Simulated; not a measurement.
# Si2Mo(001) (I4/mmm bulk, slab 6 Å thick) with one adsorbed NH2 in a 2 × 2 cell: relaxation and tunnelling images

The task: relax Si2Mo(001) (I4/mmm bulk, slab 6 Å thick) with one adsorbed NH2 in a 2 × 2 cell and compute the vacuum tail of its states by energy, as an STM tip samples it, and see how charge moves on adsorption.

Program: an electronic-structure code. Level of theory: DFT PBEsol, scalar-relativistic, plane waves, PAW. These are calculated values, not measurements.

### Step 1. Starting point

It takes space group P2 (No. 3, monoclinic). The conventional cell has a = 6.400 Å, b = 26.050 Å, c = 6.400 Å, α = 90.00°, β = 90.00°, γ = 90.00°. Si (site symmetry 1) is surrounded by 4 Mo at 2.62 Å and 1 Si at 2.63 Å. Mo (site symmetry 1) is surrounded by 9 Si at 2.62 Å. Si (site symmetry 1) is surrounded by 5 Si at 2.61 to 2.63 Å and 5 Mo at 2.62 Å. Only part of the 14 independent sites is listed.

As a file:

```cif
data_structure
_symmetry_space_group_name_H-M 'P 1'
_symmetry_Int_Tables_number 1
_cell_length_a 6.4000
_cell_length_b 6.4000
_cell_length_c 26.0499
_cell_angle_alpha 90.000
_cell_angle_beta 90.000
_cell_angle_gamma 90.000
_cell_volume 1067.00
loop_
_atom_site_label
_atom_site_type_symbol
_atom_site_fract_x
_atom_site_fract_y
_atom_site_fract_z
_atom_site_occupancy
Si1 Si 0.00000 0.00000 0.34549 1
Si2 Si 0.00000 0.50000 0.34549 1
Si3 Si 0.50000 0.00000 0.34549 1
Si4 Si 0.50000 0.50000 0.34549 1
Mo1 Mo 0.25000 0.25000 0.39589 1
Mo2 Mo 0.25000 0.75000 0.39589 1
Mo3 Mo 0.75000 0.25000 0.39589 1
Mo4 Mo 0.75000 0.75000 0.39589 1
Si5 Si 0.00000 0.00000 0.44628 1
Si6 Si 0.00000 0.50000 0.44628 1
Si7 Si 0.50000 0.00000 0.44628 1
Si8 Si 0.50000 0.50000 0.44628 1
Si9 Si 0.25000 0.25000 0.49637 1
Si10 Si 0.25000 0.75000 0.49637 1
Si11 Si 0.75000 0.25000 0.49637 1
Si12 Si 0.75000 0.75000 0.49637 1
Mo5 Mo 0.00000 0.00000 0.54677 1
Mo6 Mo 0.00000 0.50000 0.54677 1
Mo7 Mo 0.50000 0.00000 0.54677 1
Mo8 Mo 0.50000 0.50000 0.54677 1
Si13 Si 0.25000 0.25000 0.59716 1
Si14 Si 0.25000 0.75000 0.59716 1
Si15 Si 0.75000 0.25000 0.59716 1
Si16 Si 0.75000 0.75000 0.59716 1
N1 N 0.00000 0.25000 0.63095 1
H1 H 0.02759 0.12574 0.65451 1
H2 H 0.97241 0.37426 0.65451 1
```

Slab cut from the bulk at the bulk's listed lattice constants, lower half held.

### Step 2. Relaxing the atoms

Contents of input.yaml:

```yaml
crystal:
  lattice:
    - [6.4, 0.0, 0.0]
    - [0.0, 6.4, 0.0]
    - [0.0, 0.0, 26.0499252732]
  atoms:
    - { symbol: Si, position: [0.0, 0.0, 0.3454904344] }
    - { symbol: Si, position: [0.0, 0.5, 0.3454904344] }
    - { symbol: Si, position: [0.5, 0.0, 0.3454904344] }
    - { symbol: Si, position: [0.5, 0.5, 0.3454904344] }
    - { symbol: Mo, position: [0.25, 0.25, 0.3958854684] }
    - { symbol: Mo, position: [0.25, 0.75, 0.3958854684] }
    - { symbol: Mo, position: [0.75, 0.25, 0.3958854684] }
    - { symbol: Mo, position: [0.75, 0.75, 0.3958854684] }
    - { symbol: Si, position: [0.0, 0.0, 0.4462805119] }
    - { symbol: Si, position: [0.0, 0.5, 0.4462805119] }
    - { symbol: Si, position: [0.5, 0.0, 0.4462805119] }
    - { symbol: Si, position: [0.5, 0.5, 0.4462805119] }
    - { symbol: Si, position: [0.25, 0.25, 0.4963737834] }
    - { symbol: Si, position: [0.25, 0.75, 0.4963737834] }
    - { symbol: Si, position: [0.75, 0.25, 0.4963737834] }
    - { symbol: Si, position: [0.75, 0.75, 0.4963737834] }
    - { symbol: Mo, position: [0.0, 0.0, 0.5467688268] }
    - { symbol: Mo, position: [0.0, 0.5, 0.5467688268] }
    - { symbol: Mo, position: [0.5, 0.0, 0.5467688268] }
    - { symbol: Mo, position: [0.5, 0.5, 0.5467688268] }
    - { symbol: Si, position: [0.25, 0.25, 0.5971638608] }
    - { symbol: Si, position: [0.25, 0.75, 0.5971638608] }
    - { symbol: Si, position: [0.75, 0.25, 0.5971638608] }
    - { symbol: Si, position: [0.75, 0.75, 0.5971638608] }
    - { symbol: "N", position: [0.0, 0.25, 0.6309451477], spin: 1.0 }
    - { symbol: H, position: [0.0275868071, 0.1257429614, 0.6545095656] }
    - { symbol: H, position: [0.9724131929, 0.3742570386, 0.6545095656] }
basis:
  ecutwfc: 600.0
  fft_grid_basis: typed
kpoints:
  mp_grid: { grid: [4, 4, 1] }
hamiltonian:
  xc: pbesol
  pseudopotentials: { kind: paw }
scf:
  occupations: { method: gaussian, width: 0.1 }
output:
  forces: true
  eigenvalues: true
  populations: true
efield:
  axis: 3
  dipole_correction: true
  ramp_width: 0.04
magnetization:
  spin_polarized: true
relax:
  adjacent_minimum: "off"
  f_tol: 0.04
  max_steps: 40
  constraints: [{ sites: [0, 1, 2, 3, 4, 5, 6, 7, 8, 9, 10, 11] }]
```

Started as:

```console
$ dft run input.yaml --threads 4 --pin off --max-ram 8847MiB --backend cpu --events-out ev --progress --plain --runs-dir out
```

Log:

```text
Warning: RAYON_NUM_THREADS=4 ignored (pool sized by the plan → 4); use --threads N
Engine: dft, aarch64-unknown-linux-gnu
Pseudopotentials: kind: paw
Pseudopotential: Si, paw, valence charge 4, recommended cutoff 420 eV (normal), Si.paw
Pseudopotential: Mo, paw, valence charge 14, recommended cutoff 420 eV (normal), Mo.paw
Pseudopotential: N, paw, valence charge 5, recommended cutoff 420 eV (normal), N.paw
Pseudopotential: H, paw, valence charge 1, recommended cutoff 420 eV (normal), H.paw
Functional definition: PBEsol
  exchange = pbesol_x
  correlation = pbesol_c
Crystal: 27 atoms, lattice volume = 1067.005 Å³
Basis set: ecut = 600 eV, 35605 PW (Γ), exchange–correlation on 108×108×432 points (8 copies of the dense FFT grid, shifted against one another)
Bands: 119, of which v1, the nominal top of the filled ones, is band 92 counted from 1 (91 counted from 0)
Symmetry: 2 space group operations
k-points: 10 of 16
Non-local potential: Si, projectors of the file, l = 0: 2, l = 1: 2, l = 2: 2
Non-local potential: Mo, projectors of the file, l = 0: 3, l = 1: 2, l = 2: 2, l = 3: 1
Non-local potential: N, projectors of the file, l = 0: 2, l = 1: 2, l = 2: 1
Non-local potential: H, projectors of the file, l = 0: 2, l = 1: 1
PAW form: soft (Blöchl's): semilocal exchange-correlation on the pseudo side does not see the compensation charge
PAW frozen core: Si, regenerated for the run's functional, and the local potential with it (the file was generated under x = pbe(κ = 0.804, μ = 0.2195149727645171), c = pbe(β = 0.06672455060314922))
PAW frozen core: Mo, regenerated for the run's functional, and the local potential with it (the file was generated under x = pbe(κ = 0.804, μ = 0.2195149727645171), c = pbe(β = 0.06672455060314922))
PAW frozen core: N, regenerated for the run's functional, and the local potential with it (the file was generated under x = pbe(κ = 0.804, μ = 0.2195149727645171), c = pbe(β = 0.06672455060314922))
PAW one-centre angular grid: Si, 110 points (default); XC on 64 Gauss nodes
PAW one-centre angular grid: Mo, 590 points (default); XC on 64 Gauss nodes
PAW one-centre angular grid: N, 110 points (default); XC on 64 Gauss nodes
PAW one-centre angular grid: H, 110 points (default); XC on 64 Gauss nodes
Initial density: superposition of atomic densities (neutral atoms: chi_scale 0, normalization atom)
Starting moments: Σ|m| = 1 μB on 1 of 27 sites
Initial wavefunctions: pseudopotential atomic-orbital guess
Functional: x = pbesol(κ = 0.804, μ = 0.12345679012345678), c = pbesol(β = 0.046)
SCF iter   1: F=—  HF=-49536.301046 eV  |F-HF|=—  |Δ(HF+E_count)|=         —  Δρ=2.43e-2 (↑2.21e-2 ↓2.43e-2)  dr2=6.51e1  dr2_m=3.19e-1  M=0.166 μB ∫|m|=0.318 μB  β_m=0.36  ethr=3.10e-3  p=-0.000 e·Å  D=-1.38e-8 V/Å  ΔV_dip=0.00 eV  dr2_dipole=1.05e0  V_vac-E_F(+/−)=6.54/6.54 eV  ⟨swp⟩=11.7  Hψ=14223  notcnv=0  defer=1
Mixer restart at iter 1: flushing history
efield: sawtooth ramp at fractional position 0.9800 (placed from the atoms, in the widest stretch of the axis that holds none; the zero of the levels goes with the place), width 0.0400; the density the first Hamiltonian is built on has a dipole p = -0.000 e·Å; the dipole correction subtracts the counter field D = -1.38e-8 V/Å, which shifts the + side's vacuum level by +0.00 eV against the − side's; the planar-averaged density in the ramp window peaks in size at 1.6e-6 e/Å³
preconditioner: auto → LDOS  [metal: Δε(μ)=0.019 eV  Ē_g=7.000 eV  σ=0.100 eV  W_gap=0.11  n_scr=148 (ndim 8)  ℏωp=12.3 eV  f_vac=0.581  D(μ)=10.21/eV (n_scr^D=38)]
spin=Collinear: LDOS preconditioning applied to the charge; magnetization (m = ρ↑ − ρ↓) channel mixes plain (no charge-response kernel on spin).
SCF iter   2: F=—  HF=-49532.975569 eV  |F-HF|=—  |Δ(HF+E_count)|=    3.33e0  Δρ=1.31e-2 (↑1.19e-2 ↓1.31e-2)  dr2=1.85e1  dr2_m=1.78e-1  M=0.090 μB ∫|m|=0.228 μB  β_m=0.44  ethr=3.10e-3  p=0.124 e·Å  D=2.10e-2 V/Å  ΔV_dip=-0.55 eV  dr2_dipole=2.09e-1  V_vac-E_F(+/−)=5.46/6.01 eV  ⟨swp⟩=4.1  Hψ=6101  notcnv=0  defer=378
density mixer auto → msr1: a metal under ldos (density of states about μ 1.07 of a free-electron gas's, 148 screened modes)
SCF iter   3: F=—  HF=-49533.997700 eV  |F-HF|=—  |Δ(HF+E_count)|=    1.02e0  Δρ=5.09e-3 (↑5.09e-3 ↓4.03e-3)  dr2=1.47e0  dr2_m=3.26e-2  M=0.030 μB ∫|m|=0.120 μB  β_m=0.55  ethr=3.10e-3  p=0.260 e·Å  D=4.41e-2 V/Å  ΔV_dip=-1.15 eV  dr2_dipole=5.17e-3  V_vac-E_F(+/−)=4.04/5.19 eV  ⟨swp⟩=3.2  Hψ=3899  notcnv=0  defer=378
SCF iter   4: F=—  HF=-49534.136932 eV  |F-HF|=—  |Δ(HF+E_count)|=   1.39e-1  Δρ=1.67e-3 (↑1.67e-3 ↓1.21e-3)  dr2=1.41e-1  dr2_m=3.75e-3  M=0.008 μB ∫|m|=0.058 μB  β_m=0.55  ethr=8.02e-4  p=0.271 e·Å  D=4.60e-2 V/Å  ΔV_dip=-1.20 eV  dr2_dipole=1.69e-2  V_vac-E_F(+/−)=3.57/4.77 eV  ⟨swp⟩=3.0  Hψ=3987  notcnv=0  defer=377
SCF iter   5: F=—  HF=-49534.134551 eV  |F-HF|=—  |Δ(HF+E_count)|=         —  Δρ=7.43e-4 (↑7.43e-4 ↓5.70e-4)  dr2=2.47e-2  dr2_m=1.26e-3  M=0.003 μB ∫|m|=0.033 μB  β_m=0.55  ethr=7.68e-5  p=0.259 e·Å  D=4.40e-2 V/Å  ΔV_dip=-1.15 eV  dr2_dipole=1.81e-3  V_vac-E_F(+/−)=3.51/4.66 eV  ⟨swp⟩=2.0  Hψ=3492  notcnv=0  defer=377
SCF iter   6: F=—  HF=-49534.136920 eV  |F-HF|=—  |Δ(HF+E_count)|=   2.37e-3  Δρ=3.07e-4 (↑3.07e-4 ↓2.52e-4)  dr2=3.87e-3  dr2_m=2.59e-4  M=0.001 μB ∫|m|=0.019 μB  β_m=0.75  ethr=1.35e-5  p=0.253 e·Å  D=4.30e-2 V/Å  ΔV_dip=-1.12 eV  dr2_dipole=4.26e-4  V_vac-E_F(+/−)=3.48/4.60 eV  ⟨swp⟩=2.0  Hψ=3467  notcnv=0  defer=377
SCF iter   7: F=—  HF=-49534.138003 eV  |F-HF|=—  |Δ(HF+E_count)|=   1.08e-3  Δρ=8.11e-5 (↑7.64e-5 ↓8.11e-5)  dr2=5.99e-4  dr2_m=1.00e-5  M=0.001 μB ∫|m|=0.006 μB  β_m=0.65  ethr=2.12e-6  p=0.249 e·Å  D=4.22e-2 V/Å  ΔV_dip=-1.10 eV  dr2_dipole=1.32e-8  V_vac-E_F(+/−)=3.46/4.56 eV  ⟨swp⟩=2.0  Hψ=3586  notcnv=0  defer=377
SCF iter   8: F=—  HF=-49534.137927 eV  |F-HF|=—  |Δ(HF+E_count)|=   7.57e-5  Δρ=3.07e-5 (↑2.76e-5 ↓3.07e-5)  dr2=6.32e-5  dr2_m=1.49e-6  M=0.000 μB ∫|m|=0.004 μB  β_m=0.65  ethr=3.27e-7  p=0.248 e·Å  D=4.21e-2 V/Å  ΔV_dip=-1.10 eV  dr2_dipole=2.65e-6  V_vac-E_F(+/−)=3.45/4.55 eV  ⟨swp⟩=3.0  Hψ=4408  notcnv=0  defer=377
SCF iter   9: F=—  HF=-49534.137938 eV  |F-HF|=—  |Δ(HF+E_count)|=   1.14e-5  Δρ=9.49e-6 (↑8.54e-6 ↓9.49e-6)  dr2=3.92e-6  dr2_m=1.70e-7  M=0.000 μB ∫|m|=0.002 μB  β_m=0.66  ethr=3.45e-8  p=0.248 e·Å  D=4.20e-2 V/Å  ΔV_dip=-1.10 eV  dr2_dipole=4.08e-8  V_vac-E_F(+/−)=3.45/4.55 eV  ⟨swp⟩=2.8  Hψ=3870  notcnv=0  defer=377
SCF iter  10: F=-49534.137943 eV  HF=-49534.137942 eV  |F-HF|=1.41e-7  |Δ(HF+E_count)|=   4.07e-6  Δρ=3.40e-6 (↑3.17e-6 ↓3.40e-6)  dr2=6.18e-7  dr2_m=3.01e-8  M=0.000 μB ∫|m|=0.001 μB  ethr=2.14e-9  p=0.248 e·Å  D=4.20e-2 V/Å  ΔV_dip=-1.10 eV  dr2_dipole=4.09e-8  V_vac-E_F(+/−)=3.45/4.55 eV  ⟨swp⟩=22.4  Hψ=15997  notcnv=0
WARN: the starting moments were not kept: the SCF closed with an absolute magnetisation of 1.1e-3 μB, where they sum to 1 μB in size (1 site). That is at most 0.1 of that sum. Measured as dr2_m measures the in/out step, that magnetisation stands 3.0e-8 eV from none, at or under the dr2_threshold of 4.0e-5 eV: it is no larger than a step whose dr2_m would equal this threshold. The system may hold no moment; this SCF shows only that its start led to no more than that. To try another start: raise the starting moments (crystal.atoms[].spin, magnetization.per_species, magnetization.initial_magnetization, or on a non-collinear deck that types none of these the spinor_matrix: blocks that start its atoms; where the total moment is fixed, keep their sum and leave initial_magnetization as it is; typed ones take the place of any that the run laid by itself, positive ones on a crystal's lanthanoids without a Hubbard term where scf.initial_density.shell_occupations: [] is typed) or, if the notice of its spin-set hold's release reads "site moments contracting" or "site moments show no strong build", lengthen the hold (scf.mixing.spin_hold: { on: { confirm: 4 } }). Each may lead to a state that holds a moment. A second SCF, from the converged charge density, with the starting moments and any scf.initial_density.shell_occupations laid on it anew, would have followed, and was not run: the deck does not ask for one (magnetization.retry_lost_moments is false, the default). To let it run, set magnetization.retry_lost_moments: true and run the deck again, where that key's refused combinations let it; where memory then withholds it, that run's warning says so.
SCF 1 converged in 10 iterations: F = -49534.137943 eV  dr2 = 6.18e-7
relax step   1: F+E_penalty+E_count = -49534.13794263 eV  Δ(F+E_penalty+E_count) = +0.000e0 eV  max|allowed force component| = 2.839e0 eV/Å  Δτ_max = 0.0000 Å  (10 SCF iters, dr2 threshold 4.00e-5 eV, accepted)
[... 19 lines left out ...]
relax step   2: F+E_penalty+E_count = -49535.31491721 eV  Δ(F+E_penalty+E_count) = -1.177e0 eV  max|allowed force component| = 2.145e0 eV/Å  Δτ_max = 0.1983 Å  (8 SCF iters, dr2 threshold 1.00e-4 eV, accepted)
[... 31 lines left out ...]
relax step   4: F+E_penalty+E_count = -49535.85916477 eV  Δ(F+E_penalty+E_count) = -7.284e-2 eV  max|allowed force component| = 1.087e0 eV/Å  Δτ_max = 0.0706 Å  (7 SCF iters, dr2 threshold 1.00e-4 eV, accepted)
[... 26 lines left out ...]
relax step   6: F+E_penalty+E_count = -49535.89670917 eV  Δ(F+E_penalty+E_count) = -2.845e-3 eV  max|allowed force component| = 1.232e-1 eV/Å  Δτ_max = 0.0226 Å  (6 SCF iters, dr2 threshold 2.73e-6 eV, accepted)
[... 14 lines left out ...]
relax step   7: F+E_penalty+E_count = -49535.89872958 eV  Δ(F+E_penalty+E_count) = -2.020e-3 eV  max|allowed force component| = 6.589e-3 eV/Å  Δτ_max = 0.0124 Å  (7 SCF iters, accepted)
SCF converged after 7 iterations
Magnetization: -0.0000 μB (91.5000 up, 91.5000 down)
Absolute magnetization: 0.0000 μB (∫|ρ↑−ρ↓|, with the PAW one-centre terms)
Spin contamination: 0.0000 ħ² per cell (⟨S²⟩ above its minimum at these occupations)
Per-site moments (μB) at R_I (Å): [(1.1839256051389224e-7, 1.0790963232583448), (1.1839256058618959e-7, 1.0790963232583448), (-7.736534288687822e-10, 1.0790963232583448), (-7.736534162901653e-10, 1.0790963232583448), (-8.519950345021504e-8, 1.0507453139712584), (-8.92643579443329e-9, 1.0613137281756704), (-8.519950351558226e-8, 1.0507453139712584), (-8.926435759838088e-9, 1.0613137281756704), (-9.28135234127169e-8, 1.0259151125952524), (-9.281352345775209e-8, 1.0259151125952524), (-1.822319649063481e-7, 1.0549233023518967), (-1.8223196488964624e-7, 1.0549233023518974), (6.963331416454635e-9, 1.0507453139712584), (-5.3308300882460073e-8, 1.0351274393197252), (6.963331386849026e-9, 1.0507453139712584), (-5.330830090297837e-8, 1.0351274393197252), (-1.6436258535721196e-6, 1.0259151125952524), (-1.6436258535991298e-6, 1.0259151125952524), (1.4706680939658187e-8, 1.053920684959608), (1.4706680938395512e-8, 1.053920684959608), (-2.07514805926703e-7, 0.8332814918971361), (2.667479123796438e-7, 1.0351274393197252), (-2.075148059172091e-7, 0.8332814918971357), (2.667479124160349e-7, 1.0351274393197252), (-2.6281066329804806e-7, 0.42519661724797025), (-1.297383292128346e-7, 0.42519661724797037), (-1.2973832922272588e-7, 0.42519661724797025)]
Free energy (F): -49535.898730 eV
Harris-Foulkes:  -49535.898730 eV  (|F-HF|=1.52e-8)
Internal energy: -49535.840111 eV  (E = F + TS)
E sigma→0 (E₀):  -49535.869420 eV
Entropy (-TS):   -0.058618 eV (-2.171 meV/atom)
Fermi energy:    2.339587 eV
Dipole field:    D = 0.060860 V/Å  (p = 0.358872 e·Å, saw-weighted, corrected)
Work function:   Φ+ = 2.9197 eV   Φ− = 4.5051 eV
Levels:          The Fermi level and band energies are counted from a zero that moves with the ramp; work functions are not
--- Per-component energies (eV) ---
  E_band       = -2764.938012
  E_kinetic    = 4375.751287
  E_local      = -165745.855390  (includes V_loc(G=0)·N_el)
  E_nonlocal   = 1617.609302
  E_hartree    = 80450.412575
  E_xc         = -2428.868491
  E_vxc        = -2698.783229  (∫ρ·V_xc dr)
  E_paw        = -33255.879476  (= ΣΔE_a)
  E_vpaw       = -1221.133156  (= ΣTr[D̂ρ^β])
  E_aug_tail   = -0.000087  (compensation charges beyond the density's cutoff)
  E_efield     = 0.010921  (sawtooth field / dipole correction)
  E_vefield    = 6.651394  (∫n·V_field dr)
  E_ewald      = 65448.771784
  E_core_change = 2.207464  (= ΣΔE_core)
  E_smearing   = -0.058618  (= −TS)
  E_closure    = -0.000000  (closes the sum)
  Σ components = -49535.898730   (vs F -49535.898730, Δ=0.00e0)
--- Forces (eV/Å), atoms counted from 1 ---
  atom   1  Si     0.00005984    -0.05509483     0.98018087
  atom   2  Si    -0.00005984     0.05509483     0.98018087
  atom   3  Si     0.00002949     0.01388320     0.88763728
  atom   4  Si    -0.00002949    -0.01388320     0.88763728
  atom   5  Mo     0.23443083    -0.00028005    -0.17584502
  atom   6  Mo     0.10013380     0.00020473    -0.00584901
  atom   7  Mo    -0.23443083     0.00028005    -0.17584502
  atom   8  Mo    -0.10013380    -0.00020473    -0.00584901
  atom   9  Si    -0.00005340    -0.01919011    -0.99375029
  atom  10  Si     0.00005340     0.01919011    -0.99375029
  atom  11  Si     0.00029773     0.11277427    -0.69254356
  atom  12  Si    -0.00029773    -0.11277427    -0.69254356
  atom  13  Si    -0.00451483     0.00017470     0.00399355
  atom  14  Si     0.00007332     0.00034881     0.00274977
  atom  15  Si     0.00451483    -0.00017470     0.00399355
  atom  16  Si    -0.00007332    -0.00034881     0.00274977
  atom  17  Mo     0.00243606    -0.00564369    -0.00465057
  atom  18  Mo    -0.00243606     0.00564369    -0.00465057
  atom  19  Mo    -0.00432277     0.00404202     0.00161412
  atom  20  Mo     0.00432277    -0.00404202     0.00161412
  atom  21  Si     0.00092528     0.00088513    -0.00173549
  atom  22  Si    -0.00167238    -0.00059475    -0.00526638
  atom  23  Si    -0.00092528    -0.00088513    -0.00173549
  atom  24  Si     0.00167238     0.00059475    -0.00526638
  atom  25  N      0.00000000     0.00000000     0.00658892
  atom  26  H     -0.00280008     0.00109179     0.00015976
  atom  27  H      0.00280008    -0.00109179     0.00015976
  max |Σ_I F_I| component: 2.10e-5 eV/Å
--- Band table (eV; the first three rows and the last of 20) ---
[... 4 lines left out ...]
--- Relaxed structure (7 steps of the walk, 7 accepted, 0 SCFs on fresh bases) ---
  F+E_penalty+E_count = -49535.89872958 eV   max|allowed force component| = 6.589e-3 eV/Å
  atoms:
    - { symbol: Si, position: [0.0, 0.0, 0.34549043440000005] }
    - { symbol: Si, position: [0.0, 0.5, 0.34549043440000005] }
    - { symbol: Si, position: [0.5, 0.0, 0.34549043440000005] }
    - { symbol: Si, position: [0.5, 0.5, 0.34549043440000005] }
    - { symbol: Mo, position: [0.25, 0.25, 0.39588546840000005] }
    - { symbol: Mo, position: [0.25, 0.7500000000000001, 0.39588546840000005] }
    - { symbol: Mo, position: [0.7500000000000001, 0.25, 0.39588546840000005] }
    - { symbol: Mo, position: [0.7500000000000001, 0.7500000000000001, 0.39588546840000005] }
    - { symbol: Si, position: [0.0, 0.0, 0.4462805119] }
    - { symbol: Si, position: [0.0, 0.5, 0.4462805119] }
    - { symbol: Si, position: [0.5, 0.0, 0.4462805119] }
    - { symbol: Si, position: [0.5, 0.5, 0.4462805119] }
    - { symbol: Si, position: [0.25127407189145434, 0.2499863252746622, 0.49366879360865373] }
    - { symbol: Si, position: [0.25824511278117435, 0.7499923420892441, 0.4946320309631584] }
    - { symbol: Si, position: [0.7487259281085458, 0.2500136747253378, 0.49366879360865373] }
    - { symbol: Si, position: [0.7417548872188257, 0.7500076579107561, 0.4946320309631584] }
    - { symbol: Mo, position: [-7.493406949320668e-7, -0.004218234462772626, 0.5417479801119397] }
    - { symbol: Mo, position: [7.493406949320668e-7, 0.5042182344627726, 0.5417479801119397] }
    - { symbol: Mo, position: [0.5000669422770277, 0.00881285558684082, 0.5482657082558706] }
    - { symbol: Mo, position: [0.49993305772297225, 0.49118714441315914, 0.5482657082558706] }
    - { symbol: Si, position: [0.2166325728576528, 0.25000325922405564, 0.5923730036268734] }
    - { symbol: Si, position: [0.2505672221913882, 0.7500517423787662, 0.590943964381956] }
    - { symbol: Si, position: [0.7833674271423474, 0.24999674077594441, 0.5923730036268734] }
    - { symbol: Si, position: [0.749432777808612, 0.7499482576212341, 0.590943964381956] }
    - { symbol: N, position: [0.0, 0.25, 0.6487713583337533] }
    - { symbol: H, position: [0.0001792173936795795, 0.11857740871445285, 0.6716451080104336] }
    - { symbol: H, position: [0.9998207826063205, 0.3814225912855471, 0.6716451080104336] }
--- Löwdin populations: 27 sites ---
  site symbol       q [e]    m [muB]
     0     Si      3.9151     0.0000
     1     Si      3.9151     0.0000
     2     Si      3.9106     0.0000
     3     Si      3.9106     0.0000
     4     Mo     14.0687    -0.0000
     5     Mo     14.0663    -0.0000
     6     Mo     14.0687    -0.0000
     7     Mo     14.0663    -0.0000
     8     Si      3.7954    -0.0000
     9     Si      3.7954    -0.0000
    10     Si      3.8236    -0.0000
    11     Si      3.8236    -0.0000
    12     Si      3.8107     0.0000
    13     Si      3.8188    -0.0000
    14     Si      3.8107     0.0000
    15     Si      3.8188    -0.0000
    16     Mo     14.1497    -0.0000
    17     Mo     14.1497    -0.0000
    18     Mo     14.0504     0.0000
    19     Mo     14.0504     0.0000
    20     Si      3.6842    -0.0000
    21     Si      3.9846     0.0000
    22     Si      3.6842    -0.0000
    23     Si      3.9846     0.0000
    24      N      5.6847    -0.0000
    25      H      0.6792    -0.0000
    26      H      0.6792    -0.0000
  spilling = 0.009840 (of n_electrons = 183.000000)
```

It took 36 min on 4 threads of Arm Neoverse N1, shared host; peak memory 5.8 GiB.

Step by step:

| step | energy from step 1 (eV/cell) | largest force component (eV/Å) |
| --- | --- | --- |
| 1 | 0.0000 | 2.8389 |
| 2 | -1.1770 | 2.1450 |
| 3 | -1.6484 | 1.0230 |
| 4 | -1.7212 | 1.0870 |
| 5 | -1.7559 | 0.2089 |
| 6 | -1.7588 | 0.1232 |
| 7 | -1.7608 | 0.0066 |

Step 1 is the start.

The cell repeats along c, and a dipole correction in the vacuum removes the field between the copies.

Atoms 1, 2, 3, 4, 5, 6, 7, 8, 9, 10, 11, 12 (counted from 1; the input counts from 0) are held at their places.

This gives work function 2.92 eV (top face), 4.51 eV (bottom face); dipole along +c 0.359 e·Å per cell.

(Part 1 of 4 ends here.)
